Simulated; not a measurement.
# SnSe2: bands on a dense mesh

Aim: solve SnSe2 self-consistently, get levels and band slopes on a dense mesh, and map the Fermi surface or, if there is a gap, the valleys at its edges.

Program: an electronic-structure code. Level of theory: DFT PBE, scalar-relativistic, plane waves, PAW; levels and slopes on a dense k mesh at the converged density. These are calculated values, not measurements.

**The experiment to reproduce.**

From “Temperature Dependent Excitonic Transition Energy and Enhanced Electron-Phonon Coupling in Layered Ternary SnS2-xSex Semiconductors with Fully Tunable Stoichiometry”, 2021, pmc:8069899, for a bulk crystal of SnSe2 at 0 K: band gap 1.346 eV (an exciton energy, a little under the gap).

The results are compared with them further down.

### Step 1. Starting point

Symmetry: P-3m1, No. 164, trigonal system. The conventional cell has a = 3.811 Å, b = 3.811 Å, c = 6.136 Å, α = 90.00°, β = 90.00°, γ = 120.00°. Around Sn (site symmetry -3m) lie 6 Se at 2.68 Å. Around Se (site symmetry 3m) lie 3 Sn at 2.68 Å.

As a file:

```cif
data_structure
_symmetry_space_group_name_H-M 'P-3m1'
_symmetry_Int_Tables_number 164
_cell_length_a 3.8110
_cell_length_b 3.8110
_cell_length_c 6.1360
_cell_angle_alpha 90.000
_cell_angle_beta 90.000
_cell_angle_gamma 120.000
_cell_volume 77.18
loop_
_atom_site_label
_atom_site_type_symbol
_atom_site_symmetry_multiplicity
_atom_site_Wyckoff_symbol
_atom_site_fract_x
_atom_site_fract_y
_atom_site_fract_z
_atom_site_occupancy
Sn1 Sn 1 a 0.00000 0.00000 0.00000 1
Se1 Se 2 d 0.33333 0.66667 0.24900 1
```

The structure comes from the Crystallography Open Database and is not relaxed.

### Step 2. Self-consistency and the dense mesh

input.yaml

```yaml
crystal:
  lattice:
    - [3.811, 0.0, 0.0]
    - [-1.9055, 3.30042281, 0.0]
    - [0.0, 0.0, 6.136]
  atoms:
    - { symbol: Sn, position: [0.0, 0.0, 0.0] }
    - { symbol: Se, position: [0.33333333, 0.66666667, 0.249] }
    - { symbol: Se, position: [0.66666667, 0.33333333, 0.751] }
basis:
  ecutwfc: 420
kpoints:
  mp_grid: { grid: [12, 12, 8] }
hamiltonian:
  xc: pbe
scf:
  occupations: { method: gaussian, width: 0.05 }
output:
  forces: true
  eigenvalues: true
  eigenstates:
    nscf_kmesh: { grid: [24, 24, 14] }
    top_band: c6
    de_dk: true
    localisation: true
  stress: true
checkpoint:
  write: ck
  compress: false
  write_wavefunctions: false
  write_every: 100000
```

On the command line:

```console
> dft run input.yaml --threads 1 --pin off --max-ram 3072MiB --backend cpu --events-out ev --progress --plain --runs-dir out
```

The log of the run, cut to the lines that bear on the results:

```text
Warning: RAYON_NUM_THREADS=1 ignored (pool sized by the plan → 1); use --threads N
[...]
Pseudopotentials: kind: paw
Pseudopotential: Sn, paw, valence charge 14, recommended cutoff 420 eV (normal), Sn.paw
Pseudopotential: Se, paw, valence charge 16, recommended cutoff 420 eV (normal), Se.paw
Functional definition: PBE
[...]
Crystal: 3 atoms, lattice volume = 77.178 Å³
Basis set: ecut = 420 eV, 1485 PW (Γ), exchange–correlation on 54×54×90 points (8 copies of the dense FFT grid, shifted against one another)
Bands: 28, of which v1, the nominal top of the filled ones, is band 23 counted from 1 (22 counted from 0)
Symmetry: 12 space group operations
Space group: P-3m1 (ITA 164), of the structure as read, at distance tolerance 4.3e-5 Å
k-points: 131 of 1152
[...]
SCF iter   1: F=—  HF=-16963.275652 eV  |F-HF|=—  |Δ(HF+E_count)|=         —  Δρ=1.52e-3  dr2=2.60e-3  ethr=1.77e-3  ⟨swp⟩=6.5  Hψ=16352  notcnv=0
[...]
SCF iter   9: F=-16963.274563 eV  HF=-16963.274563 eV  |F-HF|=3.64e-12  |Δ(HF+E_count)|=  1.02e-10  Δρ=4.90e-8  dr2=1.82e-12  ethr=1.00e-12  ⟨swp⟩=9.9  Hψ=19563  notcnv=0
[...]
NSCF: frozen V_eff on 776 k-points
SCF converged after 9 iterations
Free energy (F): -16963.274563 eV
[...]
E sigma→0 (E₀):  -16963.274563 eV
Fermi energy:    8.522813 eV
[...]
--- Forces (eV/Å), atoms counted from 1 ---
  atom   1  Sn     0.00000000     0.00000000     0.00000000
  atom   2  Se     0.00000000     0.00000000     0.78997471
  atom   3  Se     0.00000000    -0.00000000    -0.78997471
[...]
--- Stress (GPa, compression-positive) ---
        5.025860      -0.000000       0.000000
       -0.000000       5.025860       0.000000
       -0.000000       0.000000       6.547481
  P = ⅓ Tr σ = 5.5331 GPa (55.331 kbar)
--- Band table (eV; the first three rows and the last of 131) ---
[...]
--- Fermi surface from the table of eigenstates not read: on its mesh, or on one of the eight of every second point, the electrons fill whole bands (an insulator's do; a metal wants a denser output.eigenstates.nscf_kmesh) ---
```

Wall time 46 s (1 thread of AMD EPYC 9R14 (Zen 4), shared host); peak memory 1 GiB.

The time includes the short passes below, which read the saved density.

### Step 3. What the table of eigenstates holds

Levels at named points, in eV from the valence-band top, on the 24×24×14 mesh:

```
band      Γ      A      K      H      M      L  lowest  highest
  21  -0.43  -0.83  -3.38  -3.75  -2.72  -2.03   -3.75    -0.42
  22  -0.43  -0.28  -1.56  -0.41  -1.23  -0.87   -1.90    -0.12
  23  -0.04  -0.28  -1.56  -0.41  -0.34  -0.73   -1.56     0.00
  24   1.06   2.42   1.40   2.52   1.12   0.83    0.70     2.52
```

### Step 4. Curvature at the band extrema

A second pass solves small stars of points around each extremum from the saved density; its log was not kept.

input.yaml

```yaml
crystal:
  lattice:
    - [3.811, 0.0, 0.0]
    - [-1.9055, 3.30042281, 0.0]
    - [0.0, 0.0, 6.136]
  atoms:
    - { symbol: Sn, position: [0.0, 0.0, 0.0] }
    - { symbol: Se, position: [0.33333333, 0.66666667, 0.249] }
    - { symbol: Se, position: [0.66666667, 0.33333333, 0.751] }
basis:
  ecutwfc: 420
kpoints:
  mp_grid: { grid: [12, 12, 8] }
hamiltonian:
  xc: pbe
scf:
  occupations: { method: gaussian, width: 0.05 }
checkpoint:
  read: start.run
  post_process_only: true
output:
  eigenstates:
    kpoints:
      - [0.075809, -0.1516228, 9.0e-07]
      - [0.0830875, -0.155262, 9.0e-07]
      - [0.0685306, -0.1479835, 9.0e-07]
      - [0.075809, -0.1453194, 9.0e-07]
      - [0.075809, -0.1579261, 9.0e-07]
      - [0.075809, -0.1516228, 0.0117197]
      - [0.075809, -0.1516228, -0.011718]
      - [0.1649474, -0.1649811, -0.1238149]
      - [0.1722259, -0.1686203, -0.1238149]
      - [0.1576689, -0.1613419, -0.1238149]
      - [0.1649474, -0.1586778, -0.1238149]
      - [0.1649474, -0.1712845, -0.1238149]
      - [0.1649474, -0.1649811, -0.112096]
      - [0.1649474, -0.1649811, -0.1355338]
      - [0.0, 0.4567906, 0.3268267]
      - [0.0072785, 0.4531514, 0.3268267]
      - [-0.0072785, 0.4604299, 0.3268267]
      - [0.0, 0.463094, 0.3268267]
      - [0.0, 0.4504873, 0.3268267]
      - [0.0, 0.4567906, 0.3385456]
      - [0.0, 0.4567906, 0.3151078]
      - [0.0, 0.0, 0.0]
      - [0.0072785, -0.0036392, 0.0]
      - [-0.0072785, 0.0036392, 0.0]
      - [0.0, 0.0063033, 0.0]
      - [0.0, -0.0063033, 0.0]
      - [0.0, 0.0, 0.0117189]
      - [0.0, 0.0, -0.0117189]
      - [0.3333333, 0.3333333, 0.0]
      - [0.3406118, 0.3296941, 0.0]
      - [0.3260549, 0.3369726, 0.0]
      - [0.3333333, 0.3396367, 0.0]
      - [0.3333333, 0.32703, 0.0]
      - [0.3333333, 0.3333333, 0.0117189]
      - [0.3333333, 0.3333333, -0.0117189]
    top_band: c6
    de_dk: true
```

Valence band: six equivalent maxima on the K–Γ line, principal masses 0.32, 1.94 and 3.05 mₑ.

Conduction band: six equivalent minima away from the named points and lines, principal masses 0.19, 0.37 and 0.65 mₑ; one minimum at Γ, 0.37 eV above the edge, principal masses 0.11, 0.11 and 0.12 mₑ; two equivalent minima at K, 0.70 eV above the edge, principal masses 0.41, 0.85 and 0.85 mₑ.

### Step 5. Summary of results

| quantity | value |
| --- | --- |
| gap | 0.69 eV, indirect |
| valence top | six equivalent maxima on the K–Γ line, principal masses 0.32, 1.94 and 3.05 mₑ |
| conduction bottom | six equivalent minima away from the named points and lines, principal masses 0.19, 0.37 and 0.65 mₑ |

**Reading.** The gap is indirect, 0.69 eV at this level of theory. A measured gap of SnSe2 is 1.346 eV (an exciton energy, a little under the gap; 0 K; “Temperature Dependent Excitonic Transition Energy and Enhanced Electron-Phonon Coupling in Layered Ternary SnS2-xSex Semiconductors with Fully Tunable Stoichiometry”, 2021, pmc:8069899); the calculated 0.69 eV misses it by -0.66 eV. 2 values of this kind are on record (1.207 to 1.346 eV); this one was drawn at random. The geometry is not relaxed, and temperature is missing. Spin-orbit coupling is left out; with Sn it can split, shift or remove band edges.

These are semilocal Kohn-Sham gaps, which aren't the measured quantity. Such gaps usually fall short of the measured ones.
